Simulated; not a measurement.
# ScPd3: one candidate structure, part 2 of 2

Where does ScPd3 go from the start given, structure reported for this formula (Pm-3m, No. 221)?

DFT PBE, scalar-relativistic, plane waves, PAW.

## 4. Full relaxation

Input file input.yaml:

```yaml
crystal:
  lattice:
    - [4.0091465672, 0.0, 0.0]
    - [0.0, 4.0091465672, 0.0]
    - [0.0, 0.0, 4.0091465672]
  atoms:
    - { symbol: Sc, position: [0.0, 0.0, 0.0] }
    - { symbol: Pd, position: [0.0, 0.5, 0.5] }
    - { symbol: Pd, position: [0.5, 0.0, 0.5] }
    - { symbol: Pd, position: [0.5, 0.5, 0.0] }
basis:
  ecutwfc: 420
kpoints:
  mp_grid: { grid: [12, 12, 12] }
hamiltonian:
  xc: pbe
scf:
  occupations: { method: gaussian, width: 0.1 }
output:
  forces: true
  stress: true
  eigenvalues: true
  write_density: true
  write_potential: true
  elf: true
  volumetric_format: npy
relax:
  adjacent_minimum: "off"
  f_tol: 0.01
  max_steps: 80
  cell: { stress_tol: 0.05 }
```

Launch:

```bash
dft run input.yaml --threads 1 --pin off --max-ram 2560MiB --backend cpu --events-out ev --progress --plain --runs-dir out
```

Standard output:

```text
Warning: RAYON_NUM_THREADS=1 ignored (pool sized by the plan → 1); use --threads N
Engine: dft, aarch64-unknown-linux-gnu
Pseudopotentials: kind: paw
Pseudopotential: Sc, paw, valence charge 11, recommended cutoff 420 eV (normal), Sc.paw
Pseudopotential: Pd, paw, valence charge 18, recommended cutoff 420 eV (normal), Pd.paw
Functional definition: PBE
  parameter kappa = 0.804
  parameter beta = 0.06672455060314922
  exchange = pbe_x(kappa = kappa, mu = beta*pi^2/3)
  correlation = pbe_c(beta = beta)
Crystal: 4 atoms, lattice volume = 64.440 Å³
Basis set: ecut = 420 eV, 1237 PW (Γ), exchange–correlation on 54×54×54 points (8 copies of the dense FFT grid, shifted against one another)
Bands: 39, of which v1, the nominal top of the filled ones, is band 33 counted from 1 (32 counted from 0)
Symmetry: 48 space group operations
Space group: Pm-3m (ITA 221), of the structure as read, at distance tolerance 4.0e-5 Å
k-points: 84 of 1728
Non-local potential: Sc, projectors of the file, l = 0: 3, l = 1: 2, l = 2: 3, l = 3: 1
Non-local potential: Pd, projectors of the file, l = 0: 2, l = 1: 2, l = 2: 2, l = 3: 1
PAW form: soft (Blöchl's): semilocal exchange-correlation on the pseudo side does not see the compensation charge
PAW one-centre angular grid: Sc, 590 points (default); XC on 64 Gauss nodes
PAW one-centre angular grid: Pd, 590 points (default); XC on 64 Gauss nodes
Initial density: superposition of atomic densities (neutral atoms: chi_scale 0, normalization atom), corrected by the library's trained network
Initial wavefunctions: pseudopotential atomic-orbital guess
Functional: x = pbe(κ = 0.804, μ = 0.2195149727645171), c = pbe(β = 0.06672455060314922)
SCF iter   1: F=—  HF=-23057.750853 eV  |F-HF|=—  |Δ(HF+E_count)|=         —  Δρ=2.49e-3  dr2=2.74e-3  ethr=1.77e-3  ⟨swp⟩=4.7  Hψ=11180  notcnv=0
preconditioner: auto → Kerker (q_TF=auto, 2.732 Å⁻¹)  [metal: Δε(μ)=0.004 eV  Ē_g=9.185 eV  σ=0.100 eV  W_gap=0.02  n_scr=26 (ndim 8)  ℏωp=28.9 eV  f_vac=0.000  D(μ)=3.42/eV (n_scr^D=26)]
SCF iter   2: F=—  HF=-23057.751542 eV  |F-HF|=—  |Δ(HF+E_count)|=   6.89e-4  Δρ=1.43e-3  dr2=1.29e-3  ethr=4.22e-6  ⟨swp⟩=1.7  Hψ=4212  notcnv=0
SCF iter   3: F=—  HF=-23057.751553 eV  |F-HF|=—  |Δ(HF+E_count)|=   1.13e-5  Δρ=2.51e-4  dr2=6.40e-5  ethr=1.99e-6  ⟨swp⟩=2.1  Hψ=4486  notcnv=0
SCF iter   4: F=—  HF=-23057.751580 eV  |F-HF|=—  |Δ(HF+E_count)|=   2.73e-5  Δρ=6.70e-5  dr2=3.56e-6  ethr=9.85e-8  ⟨swp⟩=2.1  Hψ=4413  notcnv=0
SCF iter   5: F=—  HF=-23057.751580 eV  |F-HF|=—  |Δ(HF+E_count)|=   1.07e-7  Δρ=1.53e-5  dr2=1.40e-7  ethr=5.47e-9  ⟨swp⟩=2.1  Hψ=4203  notcnv=0
SCF iter   6: F=-23057.751580 eV  HF=-23057.751580 eV  |F-HF|=3.94e-9  |Δ(HF+E_count)|=   1.22e-8  Δρ=3.65e-6  dr2=1.10e-8  ethr=1.54e-10  ⟨swp⟩=10.0  Hψ=18087  notcnv=0
SCF 1 converged in 6 iterations: F = -23057.751580 eV  dr2 = 1.10e-8
relax step   1: F+E_penalty+E_count = -23057.75158042 eV  Δ(F+E_penalty+E_count) = +0.000e0 eV  max|allowed force component| = 4.214e-29 eV/Å  Δτ_max = 0.0000 Å  P = -0.229 GPa  Ω = 64.440 Å³  (6 SCF iters, dr2 threshold 1.00e-7 eV, accepted)
Crystal: 4 atoms, lattice volume = 64.226 Å³
Initial density: handed on by an earlier stage of this run
Initial wavefunctions: those handed on with the density
iter 1 solved again at ethr=2.81e-6 eV; its pass at ethr=3.10e-3 eV (dr2=1.83e-3 eV) is discarded
SCF iter   1: F=—  HF=-23057.751863 eV  |F-HF|=—  |Δ(HF+E_count)|=         —  Δρ=1.27e-3  dr2=1.95e-3  ethr=2.81e-6  ⟨swp⟩=1.0  Hψ=10045  notcnv=0
preconditioner: auto → Kerker (q_TF=auto, 2.734 Å⁻¹)  [metal: Δε(μ)=0.003 eV  Ē_g=9.206 eV  σ=0.100 eV  W_gap=0.02  n_scr=26 (ndim 8)  ℏωp=28.9 eV  f_vac=0.000  D(μ)=3.45/eV (n_scr^D=26)]
SCF iter   2: F=—  HF=-23057.751696 eV  |F-HF|=—  |Δ(HF+E_count)|=   1.68e-4  Δρ=6.16e-4  dr2=5.65e-4  ethr=2.81e-6  ⟨swp⟩=1.0  Hψ=3276  notcnv=0
SCF iter   3: F=—  HF=-23057.751620 eV  |F-HF|=—  |Δ(HF+E_count)|=   7.51e-5  Δρ=1.32e-4  dr2=3.07e-5  ethr=8.69e-7  ⟨swp⟩=1.2  Hψ=3314  notcnv=0
SCF iter   4: F=—  HF=-23057.751640 eV  |F-HF|=—  |Δ(HF+E_count)|=   1.99e-5  Δρ=2.75e-5  dr2=4.62e-7  ethr=4.72e-8  ⟨swp⟩=2.0  Hψ=3976  notcnv=0
iter 5 did not close the SCF: its close was put off for the readings that it lacked (scf_convergence_deferred on its scf_iter line)
SCF iter   5: F=-23057.751640 eV  HF=-23057.751640 eV  |F-HF|=4.87e-9  |Δ(HF+E_count)|=   1.23e-8  Δρ=5.70e-6  dr2=1.93e-8  ethr=7.11e-10  ⟨swp⟩=2.0  Hψ=4583  notcnv=0
SCF iter   6: F=-23057.751640 eV  HF=-23057.751640 eV  |F-HF|=3.24e-10  |Δ(HF+E_count)|=   1.78e-9  Δρ=1.24e-6  dr2=1.02e-9  ethr=2.97e-11  ⟨swp⟩=4.3  Hψ=16571  notcnv=0
SCF 2 converged in 6 iterations: F = -23057.751640 eV  dr2 = 1.02e-9
relax step   2: F+E_penalty+E_count = -23057.75164041 eV  Δ(F+E_penalty+E_count) = -5.999e-5 eV  max|allowed force component| = 4.733e-30 eV/Å  Δτ_max = 0.0000 Å  P = +0.251 GPa  Ω = 64.226 Å³  energy of the carried Pulay correction = +7.392e-5 eV  (6 SCF iters, dr2 threshold 1.31e-7 eV, rejected (line search))
Crystal: 4 atoms, lattice volume = 64.338 Å³
iter 1 solved again at ethr=7.59e-7 eV; its pass at ethr=3.10e-3 eV (dr2=4.93e-4 eV) is discarded
SCF iter   1: F=—  HF=-23057.751722 eV  |F-HF|=—  |Δ(HF+E_count)|=         —  Δρ=6.61e-4  dr2=5.31e-4  ethr=7.59e-7  ⟨swp⟩=1.0  Hψ=10045  notcnv=0
preconditioner: auto → Kerker (q_TF=auto, 2.733 Å⁻¹)  [metal: Δε(μ)=0.008 eV  Ē_g=9.210 eV  σ=0.100 eV  W_gap=0.04  n_scr=26 (ndim 8)  ℏωp=28.9 eV  f_vac=0.000  D(μ)=3.37/eV (n_scr^D=26)]
SCF iter   2: F=—  HF=-23057.751683 eV  |F-HF|=—  |Δ(HF+E_count)|=   3.96e-5  Δρ=3.21e-4  dr2=1.53e-4  ethr=7.59e-7  ⟨swp⟩=1.0  Hψ=3276  notcnv=0
SCF iter   3: F=—  HF=-23057.751663 eV  |F-HF|=—  |Δ(HF+E_count)|=   1.97e-5  Δρ=6.78e-5  dr2=8.08e-6  ethr=2.36e-7  ⟨swp⟩=1.3  Hψ=3326  notcnv=0
SCF iter   4: F=—  HF=-23057.751689 eV  |F-HF|=—  |Δ(HF+E_count)|=   2.65e-5  Δρ=1.45e-5  dr2=1.22e-7  ethr=1.24e-8  ⟨swp⟩=2.0  Hψ=4005  notcnv=0
SCF iter   5: F=—  HF=-23057.751689 eV  |F-HF|=—  |Δ(HF+E_count)|=   2.62e-7  Δρ=2.91e-6  dr2=5.74e-9  ethr=1.87e-10  ⟨swp⟩=2.0  Hψ=4589  notcnv=0
SCF iter   6: F=—  HF=-23057.751689 eV  |F-HF|=—  |Δ(HF+E_count)|=  3.86e-10  Δρ=6.41e-7  dr2=2.69e-10  ethr=8.83e-12  ⟨swp⟩=2.5  Hψ=4679  notcnv=0
SCF iter   7: F=-23057.751689 eV  HF=-23057.751689 eV  |F-HF|=7.28e-12  |Δ(HF+E_count)|=  3.64e-12  Δρ=1.43e-7  dr2=1.63e-11  ethr=1.00e-12  ⟨swp⟩=5.1  Hψ=13199  notcnv=0
SCF 3 converged in 7 iterations: F = -23057.751689 eV  dr2 = 1.63e-11
relax step   3: F+E_penalty+E_count = -23057.75168923 eV  Δ(F+E_penalty+E_count) = -1.088e-4 eV  max|allowed force component| = 1.183e-29 eV/Å  Δτ_max = 0.0000 Å  P = -0.001 GPa  Ω = 64.338 Å³  energy of the carried Pulay correction = +3.527e-5 eV  (7 SCF iters, accepted)
Initial wavefunctions: pseudopotential atomic-orbital guess (no wavefunctions were taken with the density)
iter 1 solved again at ethr=8.89e-9 eV; its pass at ethr=3.10e-3 eV (dr2=5.78e-6 eV) is discarded
SCF iter   1: F=—  HF=-23057.751618 eV  |F-HF|=—  |Δ(HF+E_count)|=         —  Δρ=4.00e-6  dr2=2.47e-9  ethr=8.89e-9  ⟨swp⟩=3.8  Hψ=19836  notcnv=0
preconditioner: auto → Kerker (q_TF=auto, 2.733 Å⁻¹)  [metal: Δε(μ)=0.006 eV  Ē_g=9.204 eV  σ=0.100 eV  W_gap=0.03  n_scr=26 (ndim 8)  ℏωp=28.9 eV  f_vac=0.000  D(μ)=3.40/eV (n_scr^D=26)]
SCF iter   2: F=—  HF=-23057.751652 eV  |F-HF|=—  |Δ(HF+E_count)|=   3.34e-5  Δρ=2.17e-6  dr2=8.79e-10  ethr=3.80e-12  ⟨swp⟩=2.5  Hψ=6172  notcnv=0
SCF iter   3: F=—  HF=-23057.751652 eV  |F-HF|=—  |Δ(HF+E_count)|=  1.60e-10  Δρ=9.38e-7  dr2=1.71e-10  ethr=1.35e-12  ⟨swp⟩=1.0  Hψ=3276  notcnv=0
iter 4 did not close the SCF: its close was put off for the readings that it lacked (scf_convergence_deferred on its scf_iter line)
SCF iter   4: F=-23057.751652 eV  HF=-23057.751652 eV  |F-HF|=7.28e-12  |Δ(HF+E_count)|=  4.37e-11  Δρ=7.82e-8  dr2=1.50e-12  ethr=1.00e-12  ⟨swp⟩=1.0  Hψ=3276  notcnv=0
iter 5 did not close the SCF: its close was put off for the readings that it lacked (scf_convergence_deferred on its scf_iter line)
SCF iter   5: F=-23057.751652 eV  HF=-23057.751652 eV  |F-HF|=0.00e0  |Δ(HF+E_count)|=  7.28e-12  Δρ=1.42e-8  dr2=1.42e-13  ethr=1.00e-12  ⟨swp⟩=1.0  Hψ=3276  notcnv=0
iter 6 did not close the SCF: its close was put off for the readings that it lacked (scf_convergence_deferred on its scf_iter line)
SCF iter   6: F=-23057.751652 eV  HF=-23057.751652 eV  |F-HF|=3.64e-12  |Δ(HF+E_count)|=  7.28e-12  Δρ=4.88e-9  dr2=2.09e-14  ethr=1.00e-12  ⟨swp⟩=1.0  Hψ=3276  notcnv=0
iter 7 did not close the SCF: its close was put off for the readings that it lacked (scf_convergence_deferred on its scf_iter line)
SCF iter   7: F=-23057.751652 eV  HF=-23057.751652 eV  |F-HF|=7.28e-12  |Δ(HF+E_count)|=  7.28e-12  Δρ=1.11e-9  dr2=7.54e-16  ethr=1.00e-12  ⟨swp⟩=1.0  Hψ=3276  notcnv=0
SCF iter   8: F=-23057.751652 eV  HF=-23057.751652 eV  |F-HF|=3.64e-12  |Δ(HF+E_count)|=    0.00e0  Δρ=2.47e-10  dr2=1.96e-17  ethr=1.00e-12  ⟨swp⟩=1.6  Hψ=7043  notcnv=0
SCF 4 converged in 8 iterations: F = -23057.751652 eV  dr2 = 1.96e-17
relax step   4: F+E_penalty+E_count = -23057.75165162 eV  Δ(F+E_penalty+E_count) = +3.762e-5 eV  max|allowed force component| = 9.335e-30 eV/Å  Δτ_max = 0.0000 Å  P = +0.000 GPa  Ω = 64.338 Å³  stress off target by 1.47e-4 GPa  SCF on the basis re-selected at this cell (its energy is not comparable with the rows above)  (8 SCF iters)
basis re-selected at this cell: Δ(F+E_penalty+E_count) = +3.762e-5 eV, ΔP = +0.001 GPa vs the last step (what re-selecting the basis moved, of the pressure what is left beyond the Pulay correction that the steps carried, after the strain that the cell walked since its last selection, with what the two solves' SCF thresholds leave and, on support functions, any second-order correction that the steps lacked; it is no measure of the basis error at this ecutwfc). This SCF's stress stands 1.47e-4 GPa from its target on what of the cell is left free (relax.cell.stress_tol is 5.00e-2 GPa) and its largest allowed force component is 9.33e-30 eV/Å (relax.f_tol is 1.00e-2 eV/Å): within both
SCF converged after 8 iterations
Free energy (F): -23057.751652 eV
Harris-Foulkes:  -23057.751652 eV  (|F-HF|=3.64e-12)
Internal energy: -23057.734651 eV  (E = F + TS)
E sigma→0 (E₀):  -23057.743151 eV
Entropy (-TS):   -0.017001 eV (-4.250 meV/atom)
Fermi energy:    17.213973 eV
--- Per-component energies (eV) ---
  E_band       = -629.803789
  E_kinetic    = 1806.477442
  E_local      = -6556.216566  (includes V_loc(G=0)·N_el)
  E_nonlocal   = 730.482826
  E_hartree    = 2630.918483
  E_xc         = -613.120324
  E_vxc        = -767.666071  (∫ρ·V_xc dr)
  E_paw        = -12205.909070  (= ΣΔE_a)
  E_vpaw       = -1104.718986  (= ΣTr[D̂ρ^β])
  E_aug_tail   = 0.000600  (compensation charges beyond the density's cutoff)
  E_ewald      = -8850.368041
  E_smearing   = -0.017001  (= −TS)
  E_closure    = -0.000000  (closes the sum)
  Σ components = -23057.751652   (vs F -23057.751652, Δ=0.00e0)
--- Forces (eV/Å), atoms counted from 1 ---
  atom   1  Sc     0.00000000    -0.00000000    -0.00000000
  atom   2  Pd     0.00000000     0.00000000     0.00000000
  atom   3  Pd     0.00000000    -0.00000000    -0.00000000
  atom   4  Pd     0.00000000     0.00000000     0.00000000
  max |Σ_I F_I| component: 4.37e-29 eV/Å
--- Stress (GPa, compression-positive) ---
        0.000147       0.000000       0.000000
        0.000000       0.000147       0.000000
        0.000000       0.000000       0.000147
  P = ⅓ Tr σ = 0.0001 GPa (0.001 kbar)
--- Band table (eV; the first three rows and the last of 84) ---
  k-point 0: bands = ["-66.7793", "-66.7426", "-66.7426", "-32.5970", "-32.5970", "-32.5970", "-32.5080", "-32.5080", "-32.5080", "-32.3613", "-32.3613", "-32.3613", "-32.1235", "-10.7370", "-10.7370", "-10.7370", "10.6637", "12.4508", "12.5823", "12.5823", "12.8538", "12.8538", "12.8538", "15.0177", "15.0177", "15.0177", "16.2933", "16.2933", "16.8865", "17.3102", "17.3102", "17.3102", "20.0996", "20.0996", "20.5108", "20.5108", "20.5108", "21.0352", "21.0352"]
  k-point 1: bands = ["-66.7788", "-66.7432", "-66.7426", "-32.5958", "-32.5951", "-32.5951", "-32.5086", "-32.5086", "-32.5082", "-32.3655", "-32.3627", "-32.3627", "-32.1207", "-10.7396", "-10.7373", "-10.7373", "10.7443", "12.4944", "12.6151", "12.6391", "12.8804", "12.8960", "12.8960", "14.9814", "15.0360", "15.0360", "16.2458", "16.2991", "16.8398", "17.1457", "17.1457", "17.3103", "19.7116", "20.0605", "20.2460", "20.2460", "20.5321", "21.0282", "21.4471"]
  k-point 2: bands = ["-66.7771", "-66.7448", "-66.7426", "-32.5923", "-32.5897", "-32.5897", "-32.5102", "-32.5102", "-32.5086", "-32.3766", "-32.3664", "-32.3664", "-32.1133", "-10.7468", "-10.7382", "-10.7382", "10.9813", "12.6189", "12.7071", "12.8043", "12.9580", "13.0218", "13.0218", "14.8771", "15.0841", "15.0841", "16.1092", "16.3121", "16.7038", "16.7354", "16.7354", "17.3106", "18.8554", "19.8857", "19.8857", "19.9530", "20.4672", "21.0095", "22.1908"]
  k-point 83: bands = ["-66.7547", "-66.7547", "-66.7547", "-32.6130", "-32.6130", "-32.6130", "-32.5925", "-32.4374", "-32.4374", "-32.4374", "-32.3353", "-32.3353", "-32.1200", "-10.7571", "-10.7571", "-10.7571", "12.5906", "12.6478", "12.6478", "12.6478", "14.4046", "14.4046", "14.4046", "15.1077", "15.1077", "15.1077", "15.3968", "15.3968", "16.9855", "16.9855", "16.9855", "18.1838", "18.3130", "18.3130", "18.3130", "19.6360", "19.6360", "19.6360", "20.7015"]
--- Relaxed structure (3 steps of the walk, 2 accepted, 1 SCFs on fresh bases) ---
  F+E_penalty+E_count = -23057.75165162 eV   max|allowed force component| = 9.335e-30 eV/Å   (the final SCF, on the basis selected at the relaxed cell)
  cell:  # Å, volume = 64.3376 Å³
    - [4.007021686162907, 1.2839532962581572e-34, 0.0]
    - [-1.2839532962581572e-34, 4.007021686162907, 0.0]
    - [0.0, 0.0, 4.007021686162907]
  atoms:
    - { symbol: Sc, position: [-4.471467222025381e-47, -1.5701335283447901e-47, -4.5511116763617097e-48] }
    - { symbol: Pd, position: [-2.104802209197604e-47, 0.5, 0.5] }
    - { symbol: Pd, position: [0.5, 8.87357883750609e-48, 0.5] }
    - { symbol: Pd, position: [0.5, 0.5, 8.19200101745108e-48] }
```

Wall time 47 s (1 thread of Arm Neoverse V2, shared host); peak memory 0.44 GiB.

The steps of the relaxation:

```csv
step,energy from step 1 (eV/cell),largest force component (eV/Å),pressure (GPa),volume (Å³)
1,0.0000,0.0000,-0.23,64.44
2,-0.0001,0.0000,0.25,64.23
3,-0.0001,0.0000,0.00,64.34
4,-0.0001,0.0000,0.00,64.34
```

Step 1 is the start. Step 4 repeats the geometry before it on a plane-wave basis chosen anew for that cell, so its energy need not be comparable with the rows above. Step 2 was tried and not accepted.

|  | before | after | change |
| --- | --- | --- | --- |
| a (Å) | 4.009 | 4.007 | -0.1 % |
| b (Å) | 4.009 | 4.007 | -0.1 % |
| c (Å) | 4.009 | 4.007 | -0.1 % |
| volume (Å³/atom) | 16.11 | 16.08 | -0.2 % |
| shortest distance (Å) | 2.835 | 2.833 | -0.1 % |
| space group (0.01 Å) | Pm-3m | Pm-3m | same |

Forces and stress were held to the start's 48 operations: a distortion of lower symmetry was not tested.

Density in a lattice plane of the grid's cell (edges 4.01 and 4.01 Å, at 0.000 of the third edge), which holds Sc and Pd.

Ten even steps from '0' (0.12 e/Å³) to '9' (13.62 e/Å³):
```
554210000000000000001245
433100000000000000000133
221000000000000000000012
000000000000000000000000
000000000000000000000000
000000000011111000000000
000000000123432100000000
000000001356765310000000
000000012578987521000000
000000012589998521000000
000000012578987521000000
000000001356765310000000
000000000123432100000000
000000000011111000000000
000000000000000000000000
000000000000000000000000
221000000000000000000012
433100000000000000000133
554210000000000000001245
554310000000000000001345
```
Columns run along the first of these edges and rows up along the second, over one cell in 24 and 20 even steps from the bottom left corner. Atoms in the plane (fractional): Sc at (1.00, 1.00), Pd at (0.50, 0.50).

ELF in the same plane.

Ten even steps from ' ' (0.00) to '@' (0.74):
```
::==##@@@@++::  ..::::------::::..  ::++@@@@##==
##%%@@@@##==......::----------::......==##@@@@%%
@@@@@@##==::....::--------------::....::==##@@@@
##**++--......::------------------::......--++**
::::........::--------======--------::........::
  ......::::----====++++**++++====----::::......
....::::------==++**##########**++==------::::..
::::::--------++**####******####**++--------::::
------------==++####**++==++**####++==----------
------------==++####++==--==++####++==----------
------------==++####**++==++**####++==----------
::::::--------++**####******####**++--------::::
....::::------==++**##########**++==------::::..
  ......::::----====++++**++++====----::::......
::::........::--------======--------::........::
##**++--......::------------------::......--++**
@@@@@@##==::....::--------------::....::==##@@@@
##%%@@@@##==......::----------::......==##@@@@%%
::==##@@@@++::  ..::::------::::..  ::++@@@@##==
  ..**@@@@**::  ..::::------::::..  ::**@@@@**..
```
Columns run along the first of these edges and rows up along the second, over one cell in 24 and 20 even steps from the bottom left corner. Atoms in the plane (fractional): Sc at (1.00, 1.00), Pd at (0.50, 0.50).

Both are smooth fields of the valence electrons: close to the nuclei they are not physical.

## 5. Results

The summary covers parts 1 to 2. Changes of volume or cell count from the first structure of part 1.

Formation energies count from the elements, computed with the same settings in runs not shown here.

```
                          quantity                                                                      value
                              cell  a = 4.007 Å, b = 4.007 Å, c = 4.007 Å, α = 90.00°, β = 90.00°, γ = 90.00°
                       space group                                                            Pm-3m (No. 221)
                            volume                                                              16.08 Å³/atom
                   gap on the mesh                                                               none (metal)
formation energy from the elements                                                             -0.845 eV/atom
```

What this shows: The space group stayed Pm-3m, and from the first guess the volume went from 15.63 to 16.08 Å³/atom. With -0.84 eV/atom it lies under the elements, which doesn't yet make it stable against other compounds of them.
